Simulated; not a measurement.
# EuMg2Bi2 (P-3m1): how the settings move a single-point run

Aim: see which settings change the result for EuMg2Bi2 (P-3m1), by how much, and at what cost.

Program: an electronic-structure code. Level of theory: reference: DFT PBE, spin-orbit coupling, plane waves, PAW. These are calculated values, not measurements.

2 further runs of the same task are left out: 2 that didn't finish. Runs told in other sessions of the task aren't counted.

**1. The structure to begin with**

The structure is trigonal, space group P-3m1 (No. 164). Conventional cell: a = 4.837 Å, b = 4.837 Å, c = 7.821 Å, α = 90.00°, β = 90.00°, γ = 120.00°. Eu (site symmetry -3m) is surrounded by 6 Bi at 3.39 Å. Mg (site symmetry 3m) is surrounded by 4 Bi at 2.96 to 3.00 Å. Around Bi (site symmetry 3m) lie 4 Mg at 2.96 to 3.00 Å and 3 Eu at 3.39 Å.

As a file:

```
CELL_PARAMETERS angstrom
4.83652 0.00000 0.00000
-2.41826 4.18855 0.00000
0.00000 0.00000 7.82149
ATOMIC_POSITIONS crystal
Eu 0.00000 0.00000 0.00000
Mg 0.66667 0.33333 0.62951
Mg 0.33333 0.66667 0.37049
Bi 0.66667 0.33333 0.24573
Bi 0.33333 0.66667 0.75427
```

**2. Baseline**

Input file input.yaml:

```yaml
crystal:
  lattice:
    - [4.8365195593, 0.0, 0.0]
    - [-2.4182597797, 4.1885488042, 0.0]
    - [0.0, 0.0, 7.8214901375]
  atoms:
    - { symbol: Eu, position: [0.0, 0.0, 0.0], spin: 7.09, spin_axis: [0.0, 0.0, 1.0] }
    - { symbol: Mg, position: [0.6666666667, 0.3333333333, 0.6295088936] }
    - { symbol: Mg, position: [0.3333333333, 0.6666666667, 0.3704911064] }
    - { symbol: Bi, position: [0.6666666667, 0.3333333333, 0.245729672] }
    - { symbol: Bi, position: [0.3333333333, 0.6666666667, 0.754270328] }
basis:
  ecutwfc: 420
  ecutrho_ratio: 4
kpoints:
  mp_grid: { grid: [8, 8, 4] }
  band_path:
    path:
      - [[0.0, 0.0, 0.0], [0.5, 0.0, 0.0], [0.33333333, 0.33333333, 0.0], [0.0, 0.0, 0.0], [0.0, 0.0, 0.5], [0.5, 0.0, 0.5], [0.33333333, 0.33333333, 0.5], [0.0, 0.0, 0.5]]
      - [[0.5, 0.0, 0.5], [0.5, 0.0, 0.0]]
      - [[0.33333333, 0.33333333, 0.5], [0.33333333, 0.33333333, 0.0]]
    npoints: 10
hamiltonian:
  xc: pbe
scf:
  occupations: { method: gaussian, width: 0.05 }
  lower_state_search: "off"
  n_extra_bands: 53
output:
  forces: true
  stress: true
  eigenvalues: true
  populations: true
  hubbard: { sites: [{ species: Eu, l: f }] }
  dos: { projected: true, de: 0.02, nscf_kmesh: { grid: [12, 12, 6] } }
  bader: false
  write_density: true
  write_potential: true
  elf: true
  volumetric_format: npy
magnetization:
  noncollinear: true
  spin_orbit: true
checkpoint:
  read: start.run
  write: ck
  compress: false
  write_wavefunctions: false
  write_every: 100000
```

On the command line:

```bash
> dft run input.yaml --threads 4 --pin off --max-ram 7168MiB --backend cpu --events-out ev --progress --plain --runs-dir out
```

Excerpt of the output:

```text
[...]
Basis set: ecut = 420 eV, 3027 PW (Γ), exchange–correlation on 72×72×108 points (8 copies of the dense FFT grid, shifted against one another)
[...]
Magnetic group: BNS 164.89 (UNI 1319), of the structure as read, at distance tolerance 5.4e-5 Å
k-points: 35 of 256 (time reversal used)
[...]
SCF iter   1: F=—  HF=-37503.017248 eV  |F-HF|=—  |Δ(HF+E_count)|=         —  Δρ=3.16e-6  dr2=4.48e-9  dr2_m=4.31e-11  ethr=2.10e-6  |M|=6.96e0 ∫|m|=7.15e0 μB  |m|>n=0.0e0 m-floor=0.0e0 τ_xc=8.7e-4 mc-row=0.0e0  β_m=0.30  ⟨swp⟩=7.5  Hψ=35798  notcnv=0  defer=8
[...]
preconditioner: auto → Kerker (q_TF=auto, 2.364 Å⁻¹)  [metal: Δε(μ)=0.010 eV  Ē_g=9.135 eV  σ=0.050 eV  W_gap=0.12  n_scr=34 (ndim 8)  ℏωp=14.1 eV  f_vac=0.027  D(μ)=1.53/eV (n_scr^D=2)]
[...]
SCF iter   2: F=—  HF=-37503.017258 eV  |F-HF|=—  |Δ(HF+E_count)|=   9.32e-6  Δρ=1.20e-6  dr2=9.61e-10  dr2_m=2.14e-11  ethr=6.69e-12  |M|=6.96e0 ∫|m|=7.15e0 μB  |m|>n=0.0e0 m-floor=0.0e0 τ_xc=8.7e-4 mc-row=0.0e0  β_m=0.26  ⟨swp⟩=17.2  Hψ=40129  notcnv=0
SCF iter   3: F=-37503.017258 eV  HF=-37503.017258 eV  |F-HF|=1.16e-10  |Δ(HF+E_count)|=  9.46e-11  Δρ=9.32e-7  dr2=6.04e-10  dr2_m=4.64e-12  ethr=1.43e-12  |M|=6.96e0 ∫|m|=7.15e0 μB  |m|>n=0.0e0 m-floor=0.0e0 τ_xc=8.7e-4 mc-row=0.0e0  ⟨swp⟩=4.9  Hψ=15283  not
[...]
SCF converged after 3 iterations
Magnetization: |M| = 6.9648 μB,  M = (-0.0000, +0.0000, +6.9648) μB
[...]
Free energy (F): -37503.017258 eV
[...]
E sigma→0 (E₀):  -37503.016298 eV
[...]
Fermi energy:    8.702326 eV
[...]
  P = ⅓ Tr σ = 0.0050 GPa (0.050 kbar)
[...]
```

Run time: 7.5 min. Hardware: 4 threads of Arm Neoverse V1, shared host; peak memory 2.8 GiB.

**3. Variant: mp_grid.grid [5, 5, 3], lower_state_search left out**

Input file input.yaml:

```yaml
crystal:
  lattice:
    - [4.836519559269, 2.88675297806e-11, 0.0]
    - [-2.418259779659, 4.188548804213, 0.0]
    - [0.0, 0.0, 7.8214901375]
  atoms:
    - { symbol: Eu, position: [0.0, 0.0, 0.0], spin: 7.0, spin_axis: [0.0, 0.0, 1.0] }
    - { symbol: Mg, position: [0.6666666666667, 0.3333333333333, 0.6295088936] }
    - { symbol: Mg, position: [0.3333333333333, 0.6666666666667, 0.3704911064] }
    - { symbol: Bi, position: [0.6666666666667, 0.3333333333333, 0.245729672] }
    - { symbol: Bi, position: [0.3333333333333, 0.6666666666667, 0.754270328] }
basis:
  ecutwfc: 420
  ecutrho_ratio: 4
kpoints:
  mp_grid: { grid: [5, 5, 3] }
hamiltonian:
  xc: pbe
scf:
  occupations: { method: gaussian, width: 0.05 }
output:
  forces: true
  stress: true
magnetization:
  noncollinear: true
  spin_orbit: true
```

On the command line:

```bash
> dft run input.yaml --threads 4 --pin off --max-ram 7168MiB --backend cpu --events-out ev --progress --plain --runs-dir out
```

Standard output, cut to the lines that bear on the results:

```text
Warning: output.stress: scf.convergence.dr2_threshold = 1e-7 eV (the SCF's general default) is looser than the 5e-10 eV advised for a printed stress (1e-10 eV for each atom of the cell: 5). What an SCF threshold leaves in a stress goes as its square root, and in the free energy as the [...]
Warning: RAYON_NUM_THREADS=4 ignored (pool sized by the plan → 4); use --threads N
[...]
Pseudopotentials: kind: paw_fr
Pseudopotential: Eu, paw_fr, valence charge 17, recommended cutoff 420 eV (normal), Eu.paw#standard-fr
Pseudopotential: Mg, paw_fr, valence charge 10, recommended cutoff 420 eV (normal), Mg.paw#standard-fr
Pseudopotential: Bi, paw_fr, valence charge 15, recommended cutoff 420 eV (normal), Bi.paw#standard-fr
Functional definition: PBE
[...]
Crystal: 5 atoms, lattice volume = 158.448 Å³
Basis set: ecut = 420 eV, 3027 PW (Γ), exchange–correlation on 72×72×108 points (8 copies of the dense FFT grid, shifted against one another)
Bands: 82, of which v1, the nominal top of the filled ones, is band 67 counted from 1 (66 counted from 0)
Symmetry: 6 space group operations + 6 with time reversal
Magnetic group: BNS 164.89 (UNI 1319), of the structure as read, at distance tolerance 5.4e-5 Å
k-points: 12 of 75 (time reversal used)
Projection manifold: j_resolved (fully-relativistic pseudo-atomic orbitals)
[...]
Starting moments: Σ|m| = 7 μB on 1 of 5 sites
[...]
spin=Noncollinear: Kerker preconditioning applied to the charge; magnetization (m_x, m_y, m_z) channels mix plain (no charge-response kernel on spin).
[...]
spin-set hold released at iteration 9 (site moments contracting): the magnetisation degrees of freedom join the quasi-Newton model from the next iteration; the mixer history was flushed
[...]
SCF iter  18: F=-37502.988855 eV  HF=-37502.988855 eV  |F-HF|=5.17e-8  |Δ(HF+E_count)|=   4.77e-8  Δρ=6.57e-6  dr2=7.12e-8  dr2_m=1.13e-8  ethr=1.49e-10  |M|=6.96e0 ∫|m|=7.14e0 μB  |m|>n=0.0e0 m-floor=0.0e0 τ_xc=8.9e-4 mc-row=0.0e0  ⟨swp⟩=19.2  Hψ=6554  notcnv=0
[...]
SCF converged after 18 iterations
Magnetization: |M| = 6.9569 μB,  M = (+0.0000, -0.0000, +6.9569) μB
Absolute magnetization: 7.1418 μB (∫|m|, with the PAW one-centre terms)
  site 0: m = (+0.0000, -0.0000, +6.8416) μB, |m| = 6.8416 μB  (R = 1.40 Å)
  site 1: m = (-0.0000, -0.0000, -0.0032) μB, |m| = 0.0032 μB  (R = 1.22 Å)
  site 2: m = (-0.0000, +0.0000, -0.0032) μB, |m| = 0.0032 μB  (R = 1.22 Å)
  site 3: m = (-0.0000, -0.0000, -0.0225) μB, |m| = 0.0225 μB  (R = 1.22 Å)
  site 4: m = (-0.0000, -0.0000, -0.0225) μB, |m| = 0.0225 μB  (R = 1.22 Å)
Free energy (F): -37502.988855 eV
[...]
E sigma→0 (E₀):  -37502.987595 eV
Entropy (-TS):   -0.002520 eV (-0.504 meV/atom)
Fermi energy:    8.662846 eV
[...]
--- Forces (eV/Å), atoms counted from 1 ---
  atom   1  Eu     0.00000000     0.00000000     0.00000000
  atom   2  Mg     0.00000000    -0.00000000    -0.00140181
  atom   3  Mg    -0.00000000     0.00000000     0.00140181
  atom   4  Bi     0.00000000    -0.00000000     0.00037612
  atom   5  Bi    -0.00000000     0.00000000    -0.00037612
[...]
--- Stress (GPa, compression-positive) ---
        0.107739      -0.000000       0.000000
       -0.000000       0.107739       0.000000
       -0.000000       0.000000      -0.040021
  P = ⅓ Tr σ = 0.0585 GPa (0.585 kbar)
```

It took 30 s on 4 threads of Arm Neoverse V1, shared host; peak memory 1.4 GiB.

Changing the k-point mesh and search for lower states moves the energy by +5.7 meV/atom.

**4. Changing settings: mp_grid.grid [5, 5, 3], xc lda, preconditioner kerker, lower_state_search left out**

Input file input.yaml:

```yaml
crystal:
  lattice:
    - [4.836519559269, 2.88675297806e-11, 0.0]
    - [-2.418259779659, 4.188548804213, 0.0]
    - [0.0, 0.0, 7.8214901375]
  atoms:
    - { symbol: Eu, position: [0.0, 0.0, 0.0], spin: 7.0, spin_axis: [0.0, 0.0, 1.0] }
    - { symbol: Mg, position: [0.6666666666667, 0.3333333333333, 0.6295088936] }
    - { symbol: Mg, position: [0.3333333333333, 0.6666666666667, 0.3704911064] }
    - { symbol: Bi, position: [0.6666666666667, 0.3333333333333, 0.245729672] }
    - { symbol: Bi, position: [0.3333333333333, 0.6666666666667, 0.754270328] }
basis:
  ecutwfc: 420
  ecutrho_ratio: 4
kpoints:
  mp_grid: { grid: [5, 5, 3] }
hamiltonian:
  xc: lda
scf:
  occupations: { method: gaussian, width: 0.05 }
  mixing: { preconditioner: kerker }
output:
  forces: true
  stress: true
magnetization:
  noncollinear: true
  spin_orbit: true
```

On the command line:

```bash
> dft run input.yaml --threads 4 --pin off --max-ram 7168MiB --backend cpu --events-out ev --progress --plain --runs-dir out
```

Standard output, cut to the lines that bear on the results:

```text
Warning: output.stress: scf.convergence.dr2_threshold = 1e-7 eV (the SCF's general default) is looser than the 5e-10 eV advised for a printed stress (1e-10 eV for each atom of the cell: 5). What an SCF threshold leaves in a stress goes as its square root, and in the free energy as the [...]
Warning: RAYON_NUM_THREADS=4 ignored (pool sized by the plan → 4); use --threads N
[...]
Pseudopotentials: kind: paw_fr
Pseudopotential: Eu, paw_fr, valence charge 17, recommended cutoff 420 eV (normal), Eu.paw#standard-fr
Pseudopotential: Mg, paw_fr, valence charge 10, recommended cutoff 420 eV (normal), Mg.paw#standard-fr
Pseudopotential: Bi, paw_fr, valence charge 15, recommended cutoff 420 eV (normal), Bi.paw#standard-fr
Functional definition: SPW92
[...]
Crystal: 5 atoms, lattice volume = 158.448 Å³
Basis set: ecut = 420 eV, 3027 PW (Γ)
Bands: 82, of which v1, the nominal top of the filled ones, is band 67 counted from 1 (66 counted from 0)
Symmetry: 6 space group operations + 6 with time reversal
[...]
SCF converged after 20 iterations
Magnetization: |M| = 6.9484 μB,  M = (+0.0000, -0.0000, +6.9484) μB
Absolute magnetization: 7.0950 μB (∫|m|, with the PAW one-centre terms)
  site 0: m = (+0.0000, -0.0000, +6.8271) μB, |m| = 6.8271 μB  (R = 1.40 Å)
  site 1: m = (-0.0000, -0.0000, -0.0021) μB, |m| = 0.0021 μB  (R = 1.22 Å)
  site 2: m = (+0.0000, +0.0000, -0.0021) μB, |m| = 0.0021 μB  (R = 1.22 Å)
  site 3: m = (-0.0000, -0.0000, -0.0185) μB, |m| = 0.0185 μB  (R = 1.22 Å)
  site 4: m = (-0.0000, -0.0000, -0.0185) μB, |m| = 0.0185 μB  (R = 1.22 Å)
Free energy (F): -36632.223856 eV
[...]
E sigma→0 (E₀):  -36632.222494 eV
Entropy (-TS):   -0.002724 eV (-0.545 meV/atom)
Fermi energy:    8.372506 eV
[...]
--- Forces (eV/Å), atoms counted from 1 ---
  atom   1  Eu     0.00000000    -0.00000000     0.00000000
  atom   2  Mg     0.00000000    -0.00000000     0.02864378
  atom   3  Mg    -0.00000000     0.00000000    -0.02864378
  atom   4  Bi     0.00000000    -0.00000000    -0.02036856
  atom   5  Bi    -0.00000000     0.00000000     0.02036856
[...]
--- Stress (GPa, compression-positive) ---
       -2.844845      -0.000000       0.000000
        0.000000      -2.844845       0.000000
        0.000000       0.000000      -2.963406
  P = ⅓ Tr σ = -2.8844 GPa (-28.844 kbar)
```

Run time: 29 s. Hardware: 4 threads of Arm Neoverse V1, shared host; peak memory 1.4 GiB.

After a change of functional the difference of the totals has no physical meaning; the pressure goes from 0.0 to -2.9 GPa, the absolute moment goes from 7.15 to 7.09 μB and the largest force goes from 0.00 to 0.03 eV/Å. The k-point mesh and search for lower states changed too.

**5. Changing settings: occupations.method fermi_dirac, occupations.width 0.025, accuracy high, lower_state_search left out**

Input file input.yaml:

```yaml
crystal:
  lattice:
    - [4.836519559269, 2.88675297806e-11, 0.0]
    - [-2.418259779659, 4.188548804213, 0.0]
    - [0.0, 0.0, 7.8214901375]
  atoms:
    - { symbol: Eu, position: [0.0, 0.0, 0.0], spin: 7.0, spin_axis: [0.0, 0.0, 1.0] }
    - { symbol: Mg, position: [0.6666666666667, 0.3333333333333, 0.6295088936] }
    - { symbol: Mg, position: [0.3333333333333, 0.6666666666667, 0.3704911064] }
    - { symbol: Bi, position: [0.6666666666667, 0.3333333333333, 0.245729672] }
    - { symbol: Bi, position: [0.3333333333333, 0.6666666666667, 0.754270328] }
basis:
  ecutwfc: 420
  ecutrho_ratio: 4
kpoints:
  mp_grid: { grid: [8, 8, 4] }
hamiltonian:
  xc: pbe
scf:
  occupations: { method: fermi_dirac, width: 0.025 }
output:
  forces: true
  stress: true
magnetization:
  noncollinear: true
  spin_orbit: true
accuracy: high
```

On the command line:

```bash
> dft run input.yaml --threads 4 --pin off --max-ram 7168MiB --backend cpu --events-out ev --progress --plain --runs-dir out
```

Standard output, cut to the lines that bear on the results:

```text
Warning: output.stress: scf.convergence.dr2_threshold = 1e-7 eV (the SCF's general default) is looser than the 5e-10 eV advised for a printed stress (1e-10 eV for each atom of the cell: 5). What an SCF threshold leaves in a stress goes as its square root, and in the free energy as the [...]
Warning: RAYON_NUM_THREADS=4 ignored (pool sized by the plan → 4); use --threads N
[...]
Pseudopotentials: kind: paw_fr
Pseudopotential: Eu, paw_fr, valence charge 17, recommended cutoff 420 eV (normal), Eu.paw#standard-fr
Pseudopotential: Mg, paw_fr, valence charge 10, recommended cutoff 420 eV (normal), Mg.paw#standard-fr
Pseudopotential: Bi, paw_fr, valence charge 15, recommended cutoff 420 eV (normal), Bi.paw#standard-fr
Functional definition: PBE
[...]
Crystal: 5 atoms, lattice volume = 158.448 Å³
Basis set: ecut = 420 eV, 3027 PW (Γ), exchange–correlation on 80×80×128 points (8 copies of the dense FFT grid, shifted against one another)
Bands: 82, of which v1, the nominal top of the filled ones, is band 67 counted from 1 (66 counted from 0)
[...]
Magnetization: |M| = 6.9646 μB,  M = (+0.0000, -0.0000, +6.9646) μB
Absolute magnetization: 7.1473 μB (∫|m|, with the PAW one-centre terms)
  site 0: m = (+0.0000, -0.0000, +6.8447) μB, |m| = 6.8447 μB  (R = 1.40 Å)
  site 1: m = (+0.0000, -0.0000, -0.0037) μB, |m| = 0.0037 μB  (R = 1.22 Å)
  site 2: m = (-0.0000, +0.0000, -0.0037) μB, |m| = 0.0037 μB  (R = 1.22 Å)
  site 3: m = (-0.0000, -0.0000, -0.0218) μB, |m| = 0.0218 μB  (R = 1.22 Å)
  site 4: m = (-0.0000, +0.0000, -0.0218) μB, |m| = 0.0218 μB  (R = 1.22 Å)
Free energy (F): -37503.018055 eV
[...]
E sigma→0 (E₀):  -37503.016259 eV
Entropy (-TS):   -0.003592 eV (-0.718 meV/atom)
Fermi energy:    8.705487 eV
[...]
--- Forces (eV/Å), atoms counted from 1 ---
  atom   1  Eu     0.00000000    -0.00000000     0.00000000
  atom   2  Mg     0.00000000    -0.00000000     0.00123900
  atom   3  Mg    -0.00000000     0.00000000    -0.00123900
  atom   4  Bi     0.00000000    -0.00000000     0.00226520
  atom   5  Bi    -0.00000000     0.00000000    -0.00226520
[...]
--- Stress (GPa, compression-positive) ---
        0.008190      -0.000000      -0.000000
       -0.000000       0.008190      -0.000000
       -0.000000      -0.000000      -0.010331
  P = ⅓ Tr σ = 0.0020 GPa (0.020 kbar)
```

Wall time 94 s (4 threads of Arm Neoverse V1, shared host); peak memory 1.8 GiB.

Changing the smearing, accuracy level and search for lower states hardly moves the energy: 0.0 meV/atom.

**6. Changing settings: ecutwfc 250 eV, mixing.algorithm anderson, mixing.beta 0.9, mixing.ndim 8, lower_state_search left out**

Input file input.yaml:

```yaml
crystal:
  lattice:
    - [4.836519559269, 2.88675297806e-11, 0.0]
    - [-2.418259779659, 4.188548804213, 0.0]
    - [0.0, 0.0, 7.8214901375]
  atoms:
    - { symbol: Eu, position: [0.0, 0.0, 0.0], spin: 7.0, spin_axis: [0.0, 0.0, 1.0] }
    - { symbol: Mg, position: [0.6666666666667, 0.3333333333333, 0.6295088936] }
    - { symbol: Mg, position: [0.3333333333333, 0.6666666666667, 0.3704911064] }
    - { symbol: Bi, position: [0.6666666666667, 0.3333333333333, 0.245729672] }
    - { symbol: Bi, position: [0.3333333333333, 0.6666666666667, 0.754270328] }
basis:
  ecutwfc: "250 eV"
  ecutrho_ratio: 4
kpoints:
  mp_grid: { grid: [8, 8, 4] }
hamiltonian:
  xc: pbe
scf:
  occupations: { method: gaussian, width: 0.05 }
  mixing: { algorithm: anderson, beta: 0.9, ndim: 8 }
output:
  forces: true
  stress: true
magnetization:
  noncollinear: true
  spin_orbit: true
```

On the command line:

```bash
> dft run input.yaml --threads 4 --pin off --max-ram 7168MiB --backend cpu --events-out ev --progress --plain --runs-dir out
```

Standard output, cut to the lines that bear on the results:

```text
Warning: basis.ecutwfc = 250 eV is below the records' recommended 420 eV, and the density's cutoff is lower with it unless basis.ecutrho_ratio is high enough to keep the records' density cutoff: compare with a run at a higher cutoff
Warning: basis.ecutrho_ratio = 4 (ecutrho = 1000 eV) is below the records' recommended 1680 eV
Warning: output.stress: scf.convergence.dr2_threshold = 1e-7 eV (the SCF's general default) is looser than the 5e-10 eV advised for a printed stress (1e-10 eV for each atom of the cell: 5). What an SCF threshold leaves in a stress goes as its square root, and in the free energy as the [...]
Warning: RAYON_NUM_THREADS=4 ignored (pool sized by the plan → 4); use --threads N
[...]
Pseudopotentials: kind: paw_fr
Pseudopotential: Eu, paw_fr, valence charge 17, recommended cutoff 420 eV (normal), Eu.paw#standard-fr
Pseudopotential: Mg, paw_fr, valence charge 10, recommended cutoff 420 eV (normal), Mg.paw#standard-fr
Pseudopotential: Bi, paw_fr, valence charge 15, recommended cutoff 420 eV (normal), Bi.paw#standard-fr
Functional definition: PBE
[...]
Crystal: 5 atoms, lattice volume = 158.448 Å³
[...]
Stability not checked: this state was not tested for a lower state beside it, because the mixer in use, unlike msr1, does not test its closes by its own steps (another_mixer; see scf.mixing.algorithm and scf.lower_state_search)
Magnetization: |M| = 6.9619 μB,  M = (+0.0000, -0.0000, +6.9619) μB
Absolute magnetization: 7.1435 μB (∫|m|, with the PAW one-centre terms)
  site 0: m = (+0.0000, -0.0000, +6.8749) μB, |m| = 6.8749 μB  (R = 1.40 Å)
  site 1: m = (-0.0000, +0.0000, -0.0059) μB, |m| = 0.0059 μB  (R = 1.22 Å)
  site 2: m = (-0.0000, -0.0000, -0.0059) μB, |m| = 0.0059 μB  (R = 1.22 Å)
  site 3: m = (-0.0000, -0.0000, -0.0200) μB, |m| = 0.0200 μB  (R = 1.22 Å)
  site 4: m = (-0.0000, +0.0000, -0.0200) μB, |m| = 0.0200 μB  (R = 1.22 Å)
Free energy (F): -37499.025683 eV
[...]
E sigma→0 (E₀):  -37499.025413 eV
Entropy (-TS):   -0.000539 eV (-0.108 meV/atom)
Fermi energy:    8.664121 eV
[...]
--- Forces (eV/Å), atoms counted from 1 ---
  atom   1  Eu     0.00000000     0.00000000     0.00000000
  atom   2  Mg     0.00000000    -0.00000000    -0.02455607
  atom   3  Mg    -0.00000000     0.00000000     0.02455607
  atom   4  Bi     0.00000000    -0.00000000    -0.01040582
  atom   5  Bi    -0.00000000     0.00000000     0.01040582
[...]
--- Stress (GPa, compression-positive) ---
        0.494153      -0.000000      -0.000000
       -0.000000       0.494153       0.000000
       -0.000000       0.000000       0.585421
  P = ⅓ Tr σ = 0.5246 GPa (5.246 kbar)
```

It took 42 s on 4 threads of Arm Neoverse V1, shared host; peak memory 1.1 GiB.

Changing the cutoff, mixing and search for lower states moves the energy by +798.3 meV/atom, and the pressure goes from 0.0 to 0.5 GPa and the largest force goes from 0.00 to 0.02 eV/Å. The log warns that the cutoff is under what these potentials recommend, so the shift holds truncation error.

**7. Comparison**

```tsv
run	ending	energy change	pressure (GPa)	gap (eV)	abs. moment (μB)	force (eV/Å)	cycles	time
reference	converged	0	0.0	0.00	7.15	0.00	-	7.5 min
1: mp_grid.grid [5, 5, 3], lower_state_search left out	converged	+5.7 meV/atom	0.1	0.00	7.14	0.00	18	30 s
2: mp_grid.grid [5, 5, 3], xc lda, preconditioner kerker, lower_state_search left out	converged	not comparable	-2.9	0.00	7.09	0.03	20	29 s
3: occupations.method fermi_dirac, occupations.width 0.025, accuracy high, lower_state_search left out	converged	0.0 meV/atom (σ→0)	0.0	0.00	7.15	0.00	20	94 s
4: ecutwfc 250 eV, mixing.algorithm anderson, mixing.beta 0.9, mixing.ndim 8, lower_state_search left out	converged	+798.3 meV/atom	0.5	0.00	7.14	0.02	17	42 s
```

Times don't compare one to one where runs were asked for different outputs or read a saved state (see the inputs); cycles may leave out searches for a lower state.

Residual by cycle in the longest SCF loop of each run; runs are numbered as in the table. The quantity is the density residual dr2, in eV.

```tsv
cycle	reference	run 1	run 2	run 3	run 4
1	4.5e-9	6.47	8.03	6.37	6.04
3	6.0e-10	0.531	1.05	0.768	2.29
4	-	0.691	2.81	0.0665	0.0409
6	-	0.0152	0.215	1.84	0.00236
8	-	0.0207	0.129	0.0164	6.7e-4
10	-	0.0192	0.00313	0.0273	1.0e-4
11	-	0.0468	0.0146	0.00244	2.3e-5
13	-	1.4e-4	0.0124	0.00218	7.6e-7
15	-	3.5e-6	4.3e-4	1.9e-4	9.4e-7
17	-	1.7e-7	1.5e-4	3.3e-6	1.9e-8
18	-	7.1e-8	3.5e-6	3.3e-7	-
20	-	-	2.2e-9	4.2e-9	-
```

What this shows: Run 4 ran under the cutoff that the potentials recommend, as the log warns, so basis error is mixed into its values. Of the variants the dearest is «occupations.method fermi_dirac, occupations.width 0.025, accuracy high, lower_state_search left out» (94 s), the cheapest «mp_grid.grid [5, 5, 3], xc lda, preconditioner kerker, lower_state_search left out» (29 s), on a shared host.
